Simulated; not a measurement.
# Al2BN3: one candidate of a structure search

Where does this trial cell of Al2BN3 go when cell and atoms are let free?

Program: an electronic-structure code. Level of theory: DFT PBE, scalar-relativistic, plane waves, PAW. These are calculated values, not measurements.

2 further runs of the same task are left out: 1 that didn't finish, 1 set aside as unsound or not needed.

## (1) The system as given

Symmetry: P-3m1, No. 164, trigonal system. The conventional cell has a = 4.272 Å, b = 4.272 Å, c = 5.211 Å, α = 90.00°, β = 90.00°, γ = 120.00°. Al (site symmetry 3m) is surrounded by 3 N at 1.72 Å. Around B (site symmetry -3m) lie 6 Al at 2.84 Å. N (site symmetry 2/m) has 2 Al at 1.72 Å as nearest neighbours.

Structure file:

```cif
data_structure
_symmetry_space_group_name_H-M 'P-3m1'
_symmetry_Int_Tables_number 164
_cell_length_a 4.2723
_cell_length_b 4.2723
_cell_length_c 5.2108
_cell_angle_alpha 90.000
_cell_angle_beta 90.000
_cell_angle_gamma 120.000
_cell_volume 82.37
loop_
_atom_site_label
_atom_site_type_symbol
_atom_site_symmetry_multiplicity
_atom_site_Wyckoff_symbol
_atom_site_fract_x
_atom_site_fract_y
_atom_site_fract_z
_atom_site_occupancy
Al1 Al 2 d 0.66667 0.33333 0.77005 1
B1 B 1 b 0.00000 0.00000 0.50000 1
N1 N 3 e 0.50000 0.00000 0.00000 1
```

Recipe of the guess: species swapped into a database cell of CsCu3S2 (P-3m1, No. 164), with B on the Cs sites, N on the Cu sites and Al on the S sites. Its size is a rough estimate.

## (2) A first look at the guess

File input.yaml:

```yaml
crystal:
  lattice:
    - [4.27231142, 0.0, 0.0]
    - [-2.13615571, 3.69993022, 0.0]
    - [0.0, 0.0, 5.21079803]
  atoms:
    - { symbol: Al, position: [0.66666667, 0.33333333, 0.77004528] }
    - { symbol: Al, position: [0.33333333, 0.66666667, 0.22995472] }
    - { symbol: B, position: [0.0, 0.0, 0.5] }
    - { symbol: "N", position: [0.5, 0.0, 0.0] }
    - { symbol: "N", position: [0.5, 0.5, 0.0] }
    - { symbol: "N", position: [0.0, 0.5, 0.0] }
basis:
  ecutwfc: 420
kpoints:
  mp_grid: { grid: [6, 6, 4] }
hamiltonian:
  xc: pbe
scf:
  occupations: { method: gaussian, width: 0.1 }
  lower_state_search: "off"
output:
  forces: true
  stress: true
  eigenvalues: true
```

On the command line:

```console
dft run input.yaml --threads 1 --pin off --max-ram 2560MiB --backend cpu --events-out ev --progress --plain --runs-dir out
```

Output, cut to the lines that bear on the results:

```text
[...]
SCF converged after 8 iterations
Free energy (F): -2372.399469 eV
[...]
E sigma→0 (E₀):  -2372.390470 eV
Entropy (-TS):   -0.017998 eV (-3.000 meV/atom)
Fermi energy:    4.677307 eV
[...]
--- Forces (eV/Å), atoms counted from 1 ---
  atom   1  Al    -0.00000000     0.00000000    -7.25102944
  atom   2  Al     0.00000000    -0.00000000     7.25102944
  atom   3  B      0.00000000     0.00000000     0.00000000
  atom   4  N      0.00000000    -0.00000000    -0.00000000
  atom   5  N      0.00000000    -0.00000000    -0.00000000
  atom   6  N      0.00000000     0.00000000     0.00000000
[...]
--- Stress (GPa, compression-positive) ---
        7.469392       0.000000       0.000000
        0.000000       7.469392      -0.000000
       -0.000000      -0.000000      23.869142
  P = ⅓ Tr σ = 12.9360 GPa (129.360 kbar)
--- Band table (eV; the first three rows and the last of 24) ---
  k-point 0: bands = ["-13.1617", "-7.9631", "-7.9631", "-4.5104", "-2.0089", "-1.2717", "-0.4830", "-0.4830", "2.1530", "2.1530", "5.7102", "5.7102", "5.8133", "6.7373", "7.0881", "7.5130", "7.5130", "10.0423"]
[...]
```

Wall time 2.4 s (1 thread of Arm Neoverse V1, shared host); peak memory 0.32 GiB.

Read-out: pressure 12.9 GPa, largest force 7.25 eV/Å, gap on this mesh none (metal). A guess like this is first relaxed loosely on the coarse mesh.

## (3) Spin check on a coarse mesh

input.yaml: that of step 2 with these lines changed.

```diff
@@ -9,5 +9,5 @@
     - { symbol: B, position: [0.0, 0.0, 0.5] }
-    - { symbol: "N", position: [0.5, 0.0, 0.0] }
-    - { symbol: "N", position: [0.5, 0.5, 0.0] }
-    - { symbol: "N", position: [0.0, 0.5, 0.0] }
+    - { symbol: "N", position: [0.5, 0.0, 0.0], spin: 1.0 }
+    - { symbol: "N", position: [0.5, 0.5, 0.0], spin: 1.0 }
+    - { symbol: "N", position: [0.0, 0.5, 0.0], spin: 1.0 }
 basis:
@@ -25 +25,4 @@
   eigenvalues: true
+  populations: true
+magnetization:
+  spin_polarized: true
```

On the command line:

```console
dft run input.yaml --threads 1 --pin off --max-ram 2560MiB --backend cpu --events-out ev --progress --plain --runs-dir out
```

Output, cut to the lines that bear on the results:

```text
[...]
SCF converged after 17 iterations
Magnetization: 0.0000 μB (12.0000 up, 12.0000 down)
Absolute magnetization: 0.0000 μB (∫|ρ↑−ρ↓|, with the PAW one-centre terms)
Spin contamination: 0.0000 ħ² per cell (⟨S²⟩ above its minimum at these occupations)
[...]
--- Löwdin populations: 6 sites ---
  site symbol       q [e]    m [muB]
     0     Al      2.0293     0.0000
     1     Al      2.0293     0.0000
     2      B      3.2965     0.0000
     3      N      5.4887     0.0000
     4      N      5.4887     0.0000
     5      N      5.4887     0.0000
  spilling = 0.007452 (of n_electrons = 24.000000)
```

Run time: 9.2 s. Hardware: 1 thread of Arm Neoverse V1, shared host; peak memory 0.35 GiB.

By site:

```tsv
atom	Löwdin electrons
Al1	2.03
Al2	2.03
B3	3.30
N4	5.49
N5	5.49
N6	5.49
```

The Löwdin counts miss 0.18 of the 24 electrons, which the atomic orbitals do not span, so they are no charges.

The same cell is solved with trial moments on N. The largest site moment that stays is 0.00 μB and the cell's total 0.00 μB. The workflow keeps spin only above 0.25 μB on a site, so the next run goes without spin.

## (4) Rough relaxation on the coarse mesh

input.yaml: that of step 3 with these lines changed.

```diff
@@ -9,5 +9,5 @@
     - { symbol: B, position: [0.0, 0.0, 0.5] }
-    - { symbol: "N", position: [0.5, 0.0, 0.0], spin: 1.0 }
-    - { symbol: "N", position: [0.5, 0.5, 0.0], spin: 1.0 }
-    - { symbol: "N", position: [0.0, 0.5, 0.0], spin: 1.0 }
+    - { symbol: "N", position: [0.5, 0.0, 0.0] }
+    - { symbol: "N", position: [0.5, 0.5, 0.0] }
+    - { symbol: "N", position: [0.0, 0.5, 0.0] }
 basis:
@@ -25,4 +25,6 @@
   eigenvalues: true
-  populations: true
-magnetization:
-  spin_polarized: true
+relax:
+  adjacent_minimum: "off"
+  f_tol: 0.04
+  max_steps: 70
+  cell: { stress_tol: 0.4 }
```

On the command line:

```console
dft run input.yaml --threads 1 --pin off --max-ram 2560MiB --backend cpu --events-out ev --progress --plain --runs-dir out
```

Output:

```text
Warning: RAYON_NUM_THREADS=1 ignored (pool sized by the plan → 1); use --threads N
Engine: dft, aarch64-unknown-linux-gnu
Pseudopotentials: kind: paw
Pseudopotential: Al, paw, valence charge 3, recommended cutoff 420 eV (normal), Al.paw
Pseudopotential: B, paw, valence charge 3, recommended cutoff 420 eV (normal), B.paw
Pseudopotential: N, paw, valence charge 5, recommended cutoff 420 eV (normal), N.paw
Functional definition: PBE
  parameter kappa = 0.804
  parameter beta = 0.06672455060314922
  exchange = pbe_x(kappa = kappa, mu = beta*pi^2/3)
  correlation = pbe_c(beta = beta)
Crystal: 6 atoms, lattice volume = 82.368 Å³
Basis set: ecut = 420 eV, 1607 PW (Γ), exchange–correlation on 60×60×72 points (8 copies of the dense FFT grid, shifted against one another)
Bands: 18, of which v1, the nominal top of the filled ones, is band 12 counted from 1 (11 counted from 0)
Symmetry: 12 space group operations
Space group: P-3m1 (ITA 164), of the structure as read, at distance tolerance 4.4e-5 Å
k-points: 24 of 144
Non-local potential: Al, projectors of the file, l = 0: 2, l = 1: 2, l = 2: 1
Non-local potential: B, projectors of the file, l = 0: 2, l = 1: 2, l = 2: 1
Non-local potential: N, projectors of the file, l = 0: 2, l = 1: 2, l = 2: 1
PAW form: soft (Blöchl's): semilocal exchange-correlation on the pseudo side does not see the compensation charge
PAW one-centre angular grid: Al, 110 points (default); XC on 64 Gauss nodes
PAW one-centre angular grid: B, 110 points (default); XC on 64 Gauss nodes
PAW one-centre angular grid: N, 110 points (default); XC on 64 Gauss nodes
Initial density: superposition of atomic densities (neutral atoms: chi_scale 0, normalization atom), corrected by the library's trained network
Initial wavefunctions: pseudopotential atomic-orbital guess
Functional: x = pbe(κ = 0.804, μ = 0.2195149727645171), c = pbe(β = 0.06672455060314922)
SCF iter   1: F=—  HF=-2372.466998 eV  |F-HF|=—  |Δ(HF+E_count)|=         —  Δρ=1.35e-2  dr2=3.47e-1  ethr=1.77e-3  ⟨swp⟩=5.8  Hψ=2411  notcnv=0
preconditioner: auto → Kerker (q_TF=auto, 2.221 Å⁻¹)  [metal: Δε(μ)=0.027 eV  Ē_g=8.657 eV  σ=0.100 eV  W_gap=0.15  n_scr=20 (ndim 8)  ℏωp=20.0 eV  f_vac=0.000  D(μ)=2.66/eV (n_scr^D=22)]
SCF iter   2: F=—  HF=-2372.422664 eV  |F-HF|=—  |Δ(HF+E_count)|=   4.43e-2  Δρ=7.20e-3  dr2=1.22e-1  ethr=1.44e-3  ⟨swp⟩=1.0  Hψ=624  notcnv=0
SCF iter   3: F=—  HF=-2372.399696 eV  |F-HF|=—  |Δ(HF+E_count)|=   2.30e-2  Δρ=1.91e-3  dr2=1.90e-3  ethr=5.09e-4  ⟨swp⟩=2.1  Hψ=502  notcnv=0
SCF iter   4: F=—  HF=-2372.399605 eV  |F-HF|=—  |Δ(HF+E_count)|=   9.09e-5  Δρ=6.38e-4  dr2=1.16e-3  ethr=7.90e-6  ⟨swp⟩=2.8  Hψ=909  notcnv=0  defer=11
SCF iter   5: F=—  HF=-2372.399493 eV  |F-HF|=—  |Δ(HF+E_count)|=   1.11e-4  Δρ=3.47e-4  dr2=1.86e-4  ethr=4.85e-6  ⟨swp⟩=2.1  Hψ=559  notcnv=0  defer=11
SCF iter   6: F=—  HF=-2372.399473 eV  |F-HF|=—  |Δ(HF+E_count)|=   2.08e-5  Δρ=7.31e-5  dr2=6.11e-6  ethr=7.76e-7  ⟨swp⟩=1.0  Hψ=412  notcnv=0  defer=11
SCF iter   7: F=—  HF=-2372.399469 eV  |F-HF|=—  |Δ(HF+E_count)|=   3.89e-6  Δρ=9.19e-6  dr2=1.17e-7  ethr=2.55e-8  ⟨swp⟩=2.2  Hψ=664  notcnv=0  defer=14
SCF iter   8: F=-2372.399469 eV  HF=-2372.399469 eV  |F-HF|=2.78e-9  |Δ(HF+E_count)|=   5.28e-8  Δρ=2.68e-6  dr2=8.81e-9  ethr=4.17e-10  ⟨swp⟩=7.2  Hψ=1564  notcnv=0
SCF 1 converged in 8 iterations: F = -2372.399469 eV  dr2 = 8.81e-9
relax step   1: F+E_penalty+E_count = -2372.39946875 eV  Δ(F+E_penalty+E_count) = +0.000e0 eV  max|allowed force component| = 7.251e0 eV/Å  Δτ_max = 0.0000 Å  P = +12.936 GPa  Ω = 82.368 Å³  (8 SCF iters, dr2 threshold 1.00e-7 eV, accepted)
Crystal: 6 atoms, lattice volume = 76.109 Å³
Basis set: ecut = 420 eV, 1475 PW (Γ), exchange–correlation on 60×60×72 points (8 copies of the dense FFT grid, shifted against one another)
Initial density: handed on by an earlier stage of this run
Initial wavefunctions: those handed on with the density
iter 1 solved again at ethr=1.04e-3 eV; its pass at ethr=3.10e-3 eV (dr2=2.50e-1 eV) is discarded
SCF iter   1: F=—  HF=-2373.604113 eV  |F-HF|=—  |Δ(HF+E_count)|=         —  Δρ=1.67e-2  dr2=2.54e-1  ethr=1.04e-3  ⟨swp⟩=1.0  Hψ=2666  notcnv=0
preconditioner: auto → Resta (q_TF=auto, 2.251 Å⁻¹)  ε∞=6.5  [insulator: Δε(μ)=0.105 eV  Ē_g=8.865 eV  σ=0.100 eV  W_gap=0.54  n_scr=20 (ndim 8)  ℏωp=20.9 eV  f_vac=0.000  D(μ)=1.46/eV (n_scr^D=8)  ε∞_Penn≈6.5]
SCF iter   2: F=—  HF=-2373.562776 eV  |F-HF|=—  |Δ(HF+E_count)|=   4.13e-2  Δρ=7.85e-3  dr2=5.82e-2  ethr=1.04e-3  ⟨swp⟩=2.0  Hψ=526  notcnv=0
preconditioner: auto → Kerker (q_TF=auto, 2.251 Å⁻¹)  [metal: Δε(μ)=0.079 eV  Ē_g=8.897 eV  σ=0.100 eV  W_gap=0.41  n_scr=20 (ndim 8)  ℏωp=20.9 eV  f_vac=0.000  D(μ)=1.79/eV (n_scr^D=8)]
SCF iter   3: F=—  HF=-2373.552044 eV  |F-HF|=—  |Δ(HF+E_count)|=   1.07e-2  Δρ=1.09e-3  dr2=1.12e-3  ethr=2.43e-4  ⟨swp⟩=2.0  Hψ=686  notcnv=0
SCF iter   4: F=—  HF=-2373.551901 eV  |F-HF|=—  |Δ(HF+E_count)|=   1.43e-4  Δρ=2.26e-4  dr2=8.62e-5  ethr=4.66e-6  ⟨swp⟩=2.1  Hψ=835  notcnv=0
SCF iter   5: F=—  HF=-2373.551870 eV  |F-HF|=—  |Δ(HF+E_count)|=   3.07e-5  Δρ=9.28e-5  dr2=1.02e-5  ethr=3.59e-7  ⟨swp⟩=2.2  Hψ=696  notcnv=0
SCF iter   6: F=—  HF=-2373.551873 eV  |F-HF|=—  |Δ(HF+E_count)|=   2.39e-6  Δρ=2.94e-5  dr2=9.74e-7  ethr=4.24e-8  ⟨swp⟩=2.3  Hψ=689  notcnv=0
SCF iter   7: F=-2373.551873 eV  HF=-2373.551873 eV  |F-HF|=3.38e-8  |Δ(HF+E_count)|=   5.61e-7  Δρ=6.25e-6  dr2=4.38e-8  ethr=2.50e-9  ⟨swp⟩=6.3  Hψ=1988  notcnv=0
SCF 2 converged in 7 iterations: F = -2373.551873 eV  dr2 = 4.38e-8
relax step   2: F+E_penalty+E_count = -2373.55187314 eV  Δ(F+E_penalty+E_count) = -1.152e0 eV  max|allowed force component| = 5.152e0 eV/Å  Δτ_max = 0.1449 Å  P = +8.210 GPa  Ω = 76.109 Å³  energy of the carried Pulay correction = +1.365e-2 eV  (7 SCF iters, dr2 threshold 6.00e-7 eV, accepted)
Crystal: 6 atoms, lattice volume = 67.937 Å³
Basis set: ecut = 420 eV, 1325 PW (Γ), exchange–correlation on 60×60×72 points (8 copies of the dense FFT grid, shifted against one another)
SCF iter   1: F=—  HF=-2375.057099 eV  |F-HF|=—  |Δ(HF+E_count)|=         —  Δρ=4.98e-2  dr2=4.45e0  ethr=3.10e-3  ⟨swp⟩=5.0  Hψ=2065  notcnv=0
preconditioner: auto → Kerker (q_TF=auto, 2.294 Å⁻¹)  [metal: Δε(μ)=0.026 eV  Ē_g=9.301 eV  σ=0.100 eV  W_gap=0.15  n_scr=20 (ndim 8)  ℏωp=22.1 eV  f_vac=0.000  D(μ)=5.85/eV (n_scr^D=72)]
SCF iter   2: F=—  HF=-2374.654991 eV  |F-HF|=—  |Δ(HF+E_count)|=   4.02e-1  Δρ=1.37e-2  dr2=3.27e-1  ethr=3.10e-3  ⟨swp⟩=2.0  Hψ=722  notcnv=0  defer=13
SCF iter   3: F=—  HF=-2374.626175 eV  |F-HF|=—  |Δ(HF+E_count)|=   2.88e-2  Δρ=4.89e-3  dr2=9.78e-3  ethr=1.36e-3  ⟨swp⟩=1.1  Hψ=405  notcnv=0  defer=30
SCF iter   4: F=—  HF=-2374.625729 eV  |F-HF|=—  |Δ(HF+E_count)|=   4.46e-4  Δρ=8.32e-4  dr2=4.36e-4  ethr=4.08e-5  ⟨swp⟩=2.4  Hψ=759  notcnv=0  defer=30
SCF iter   5: F=—  HF=-2374.625814 eV  |F-HF|=—  |Δ(HF+E_count)|=   8.54e-5  Δρ=2.53e-4  dr2=8.70e-5  ethr=1.82e-6  ⟨swp⟩=2.1  Hψ=678  notcnv=0  defer=30
SCF iter   6: F=—  HF=-2374.625848 eV  |F-HF|=—  |Δ(HF+E_count)|=   3.38e-5  Δρ=1.08e-4  dr2=8.24e-6  ethr=3.62e-7  ⟨swp⟩=2.5  Hψ=658  notcnv=0  defer=30
SCF iter   7: F=-2374.625851 eV  HF=-2374.625851 eV  |F-HF|=5.55e-9  |Δ(HF+E_count)|=   3.17e-6  Δρ=2.35e-5  dr2=4.75e-7  ethr=2.50e-9  ⟨swp⟩=7.0  Hψ=2156  notcnv=0
SCF 3 converged in 7 iterations: F = -2374.625851 eV  dr2 = 4.75e-7
relax step   3: F+E_penalty+E_count = -2374.62585115 eV  Δ(F+E_penalty+E_count) = -1.074e0 eV  max|allowed force component| = 1.824e0 eV/Å  Δτ_max = 0.1948 Å  P = +4.483 GPa  Ω = 67.937 Å³  energy of the carried Pulay correction = +3.319e-2 eV  (7 SCF iters, dr2 threshold 6.00e-7 eV, accepted)
[... 13 lines left out ...]
relax step   4: F+E_penalty+E_count = -2374.79733099 eV  Δ(F+E_penalty+E_count) = -1.715e-1 eV  max|allowed force component| = 6.429e-1 eV/Å  Δτ_max = 0.0741 Å  P = +1.710 GPa  Ω = 66.143 Å³  energy of the carried Pulay correction = +3.777e-2 eV  (9 SCF iters, dr2 threshold 6.00e-7 eV, accepted)
[... 11 lines left out ...]
relax step   5: F+E_penalty+E_count = -2374.83068807 eV  Δ(F+E_penalty+E_count) = -3.336e-2 eV  max|allowed force component| = 8.756e-2 eV/Å  Δτ_max = 0.0379 Å  P = +0.413 GPa  Ω = 65.266 Å³  energy of the carried Pulay correction = +4.005e-2 eV  (7 SCF iters, dr2 threshold 6.00e-7 eV, accepted)
[... 12 lines left out ...]
relax step   6: F+E_penalty+E_count = -2374.83022397 eV  Δ(F+E_penalty+E_count) = +4.641e-4 eV  max|allowed force component| = 9.831e-3 eV/Å  Δτ_max = 0.0023 Å  P = -0.342 GPa  Ω = 65.534 Å³  energy of the carried Pulay correction = +3.935e-2 eV  (6 SCF iters, dr2 threshold 6.00e-7 eV, accepted)
[... 11 lines left out ...]
relax step   7: F+E_penalty+E_count = -2374.83116034 eV  Δ(F+E_penalty+E_count) = -9.364e-4 eV  max|allowed force component| = 1.400e-2 eV/Å  Δτ_max = 0.0040 Å  P = +0.047 GPa  Ω = 65.245 Å³  energy of the carried Pulay correction = +4.011e-2 eV  (6 SCF iters, dr2 threshold 4.76e-7 eV, accepted)
Basis set: ecut = 420 eV, 1277 PW (Γ), exchange–correlation on 54×54×72 points (8 copies of the dense FFT grid, shifted against one another)
Initial wavefunctions: pseudopotential atomic-orbital guess (no wavefunctions were taken with the density)
iter 1 solved again at ethr=1.29e-7 eV; its pass at ethr=3.10e-3 eV (dr2=3.09e-5 eV) is discarded
SCF iter   1: F=—  HF=-2374.817129 eV  |F-HF|=—  |Δ(HF+E_count)|=         —  Δρ=5.18e-4  dr2=2.60e-5  ethr=1.29e-7  ⟨swp⟩=2.9  Hψ=3405  notcnv=0
preconditioner: auto → Kerker (q_TF=auto, 2.309 Å⁻¹)  [metal: Δε(μ)=0.014 eV  Ē_g=9.707 eV  σ=0.100 eV  W_gap=0.08  n_scr=20 (ndim 8)  ℏωp=22.5 eV  f_vac=0.000  D(μ)=6.77/eV (n_scr^D=96)]
SCF iter   2: F=—  HF=-2374.817202 eV  |F-HF|=—  |Δ(HF+E_count)|=   7.36e-5  Δρ=2.62e-4  dr2=4.66e-6  ethr=1.08e-7  ⟨swp⟩=2.0  Hψ=715  notcnv=0
SCF iter   3: F=—  HF=-2374.817226 eV  |F-HF|=—  |Δ(HF+E_count)|=   2.39e-5  Δρ=3.33e-5  dr2=1.19e-7  ethr=1.94e-8  ⟨swp⟩=2.0  Hψ=714  notcnv=0
SCF iter   4: F=—  HF=-2374.817230 eV  |F-HF|=—  |Δ(HF+E_count)|=   3.54e-6  Δρ=2.57e-6  dr2=4.61e-9  ethr=4.96e-10  ⟨swp⟩=2.0  Hψ=714  notcnv=0
iter 5 did not close the SCF: its close was put off for the readings that it lacked (scf_convergence_deferred on its scf_iter line)
SCF iter   5: F=-2374.817230 eV  HF=-2374.817230 eV  |F-HF|=1.01e-10  |Δ(HF+E_count)|=  7.17e-10  Δρ=4.83e-7  dr2=2.17e-10  ethr=1.92e-11  ⟨swp⟩=2.2  Hψ=700  notcnv=0
SCF iter   6: F=-2374.817230 eV  HF=-2374.817230 eV  |F-HF|=1.82e-12  |Δ(HF+E_count)|=  2.73e-11  Δρ=8.85e-8  dr2=6.32e-12  ethr=1.00e-12  ⟨swp⟩=1.9  Hψ=1095  notcnv=0
SCF 8 converged in 6 iterations: F = -2374.817230 eV  dr2 = 6.32e-12
relax step   8: F+E_penalty+E_count = -2374.81722979 eV  Δ(F+E_penalty+E_count) = +1.393e-2 eV  max|allowed force component| = 1.398e-2 eV/Å  Δτ_max = 0.0000 Å  P = -0.351 GPa  Ω = 65.245 Å³  stress off target by 3.78e-1 GPa  SCF on the basis re-selected at this cell (its energy is not comparable with the rows above)  (6 SCF iters)
basis re-selected at this cell: Δ(F+E_penalty+E_count) = +1.393e-2 eV, ΔP = -0.398 GPa vs the last step (what re-selecting the basis moved, of the pressure what is left beyond the Pulay correction that the steps carried, after the strain that the cell walked since its last selection, with what the two solves' SCF thresholds leave and, on support functions, any second-order correction that the steps lacked; it is no measure of the basis error at this ecutwfc). The dense FFT grid was sized anew with the basis: this SCF ran on 27×27×36 points, the steps before it on 30×30×36, so part of this shift can come from that change (see relax.cell in the input reference). This SCF's stress stands 3.78e-1 GPa from its target on what of the cell is left free (relax.cell.stress_tol is 4.00e-1 GPa) and its largest allowed force component is 1.40e-2 eV/Å (relax.f_tol is 4.00e-2 eV/Å): within both
SCF converged after 6 iterations
Free energy (F): -2374.817230 eV
Harris-Foulkes:  -2374.817230 eV  (|F-HF|=1.82e-12)
Internal energy: -2374.783395 eV  (E = F + TS)
E sigma→0 (E₀):  -2374.800312 eV
Entropy (-TS):   -0.033835 eV (-5.639 meV/atom)
Fermi energy:    6.953859 eV
--- Per-component energies (eV) ---
  E_band       = 13.596274
  E_kinetic    = 468.415605
  E_local      = -859.373613  (includes V_loc(G=0)·N_el)
  E_nonlocal   = 173.135276
  E_hartree    = 306.943146
  E_xc         = -287.373250
  E_vxc        = -319.278842  (∫ρ·V_xc dr)
  E_paw        = -1391.420461  (= ΣΔE_a)
  E_vpaw       = -63.188651  (= ΣTr[D̂ρ^β])
  E_aug_tail   = 0.000245  (compensation charges beyond the density's cutoff)
  E_ewald      = -785.110344
  E_smearing   = -0.033835  (= −TS)
  E_closure    = -0.000000  (closes the sum)
  Σ components = -2374.817230   (vs F -2374.817230, Δ=0.00e0)
--- Forces (eV/Å), atoms counted from 1 ---
  atom   1  Al     0.00000000    -0.00000000     0.01398248
  atom   2  Al    -0.00000000     0.00000000    -0.01398248
  atom   3  B      0.00000000     0.00000000     0.00000000
  atom   4  N     -0.00000000     0.00000000     0.00000000
  atom   5  N      0.00000000     0.00000000     0.00000000
  atom   6  N      0.00000000     0.00000000     0.00000000
  max |Σ_I F_I| component: 5.78e-19 eV/Å
--- Stress (GPa, compression-positive) ---
       -0.337575      -0.000000       0.000000
       -0.000000      -0.337575       0.000000
        0.000000       0.000000      -0.378215
  P = ⅓ Tr σ = -0.3511 GPa (-3.511 kbar)
--- Band table (eV; the first three rows and the last of 24) ---
  k-point 0: bands = ["-11.4307", "-3.9549", "-3.9549", "-2.3403", "-1.6182", "0.3345", "2.2121", "2.2121", "5.6520", "5.6520", "7.2851", "7.2851", "8.4908", "9.9627", "11.0827", "11.0827", "11.5243", "12.6882"]
  k-point 1: bands = ["-11.4035", "-3.9485", "-3.9485", "-2.9439", "-1.6358", "1.5372", "2.2592", "2.2592", "5.5008", "5.5008", "7.0692", "7.0692", "7.4309", "10.1722", "11.5246", "11.5778", "11.5778", "12.7016"]
  k-point 2: bands = ["-11.3755", "-3.9421", "-3.9421", "-3.3646", "-1.6338", "2.3088", "2.3088", "2.8799", "5.3647", "5.3647", "6.1225", "6.8636", "6.8636", "10.4124", "11.5251", "12.0806", "12.0806", "12.7774"]
  k-point 23: bands = ["-9.0627", "-9.0627", "-5.0912", "0.3617", "0.5749", "0.5749", "3.5782", "3.5782", "4.2511", "5.6358", "5.6358", "5.7156", "8.3955", "9.1881", "9.1881", "10.2318", "12.5271", "12.5271"]
--- Relaxed structure (7 steps of the walk, 7 accepted, 1 SCFs on fresh bases) ---
  F+E_penalty+E_count = -2374.81722979 eV   max|allowed force component| = 1.398e-2 eV/Å   (the final SCF, on the basis selected at the relaxed cell)
  cell:  # Å, volume = 65.2446 Å³
    - [3.916033295764675, -2.017182627301558e-33, 1.5759239275793423e-33]
    - [-1.9580166478823375, 3.391384316197909, -1.940369968774852e-32]
    - [1.3070298335362846e-33, -1.460798049246436e-32, 4.912707481449095]
  atoms:
    - { symbol: Al, position: [0.6666666666666666, 0.33333333333333326, 0.6821391773189279] }
    - { symbol: Al, position: [0.33333333333333326, 0.6666666666666665, 0.3178608226810721] }
    - { symbol: B, position: [-9.570837453189834e-33, -1.1811364068020633e-34, 0.5] }
    - { symbol: N, position: [0.5, -1.2082474184348548e-34, 1.3455086933660323e-18] }
    - { symbol: N, position: [0.5, 0.49999999999999994, 1.3455086933660332e-18] }
    - { symbol: N, position: [-2.7755575615628914e-17, 0.49999999999999994, 1.345508693366031e-18] }
```

Wall time 21 s (1 thread of Arm Neoverse V1, shared host); peak memory 0.34 GiB.

Relaxation path:

| step | energy from step 1 (eV/cell) | largest force component (eV/Å) | pressure (GPa) | volume (Å³) |
| --- | --- | --- | --- | --- |
| 1 | 0.0000 | 7.2510 | 12.94 | 82.37 |
| 2 | -1.1524 | 5.1521 | 8.21 | 76.11 |
| 3 | -2.2264 | 1.8237 | 4.48 | 67.94 |
| 4 | -2.3979 | 0.6429 | 1.71 | 66.14 |
| 5 | -2.4312 | 0.0876 | 0.41 | 65.27 |
| 6 | -2.4308 | 0.0098 | -0.34 | 65.53 |
| 7 | -2.4317 | 0.0140 | 0.05 | 65.24 |
| 8 | -2.4178 | 0.0140 | -0.35 | 65.24 |

Step 1 is the start. Step 8 repeats the geometry before it on a plane-wave basis chosen anew for that cell, so its energy need not be comparable with the rows above.

|  | before | after | change |
| --- | --- | --- | --- |
| a (Å) | 4.272 | 3.916 | -8.3 % |
| b (Å) | 4.272 | 3.916 | -8.3 % |
| c (Å) | 5.211 | 4.913 | -5.7 % |
| volume (Å³/atom) | 13.73 | 10.87 | -20.8 % |
| shortest distance (Å) | 1.720 | 1.928 | +12.1 % |
| space group (0.01 Å) | P-3m1 | P-3m1 | same |

Forces and stress were held to the start's 12 operations: a distortion of lower symmetry was not tested.

(Continued in part 2 of 2.)
